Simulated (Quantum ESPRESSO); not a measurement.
The system is AlInSb2.

```
Sb In Al
1.0
     4.50617    0.00000    0.00000
     0.00000    4.50617    0.00000
     0.00000    0.00000    6.34882
Sb In Al
2 1 1
Cartesian
  2.2531 0.0000 4.8672
  0.0000 2.2531 1.4816
  2.2531 2.2531 3.1744
  0.0000 0.0000 0.0000
```

The cell comes from a database or a generator and needn't be the stable form of this composition.

Base run:

* Program: Quantum ESPRESSO 7.5
* Functional: PBEsol
* Potentials or basis: GBRV 1.5 PBEsol
* Cutoff: 762 eV
* Density cutoff: 6095 eV
* k mesh: 6 × 6 × 4
* Occupations: fermi-dirac, width 0.05 eV
* Spin: no spin polarisation

Its results: band gap on the k mesh 0.38 eV, direct; pressure -0.8 GPa; largest force 0.008 eV/Å.

Task: The run is repeated on the same cell with these changes: functional from PBEsol to LDA; potentials or basis from GBRV 1.5 PBEsol to GBRV 1.5 LDA. What comes out?

Result: Band gap on the k mesh 0.24 eV, direct; pressure -2.1 GPa; largest force 0.054 eV/Å.

Caveats: spin-orbit coupling is left out, which moves the levels of the heavy elements.

Not every run made on this cell is shown here.

Wall-clock times with 4 atoms in the input: LDA band structure, 3.3 min; PBEsol band structure, 4.5 min. They ran on 2 MPI ranks of Intel Xeon Platinum 8259CL (Skylake/Cascade Lake). This isn't a like-for-like benchmark. The hosts were shared, so the times are rough.
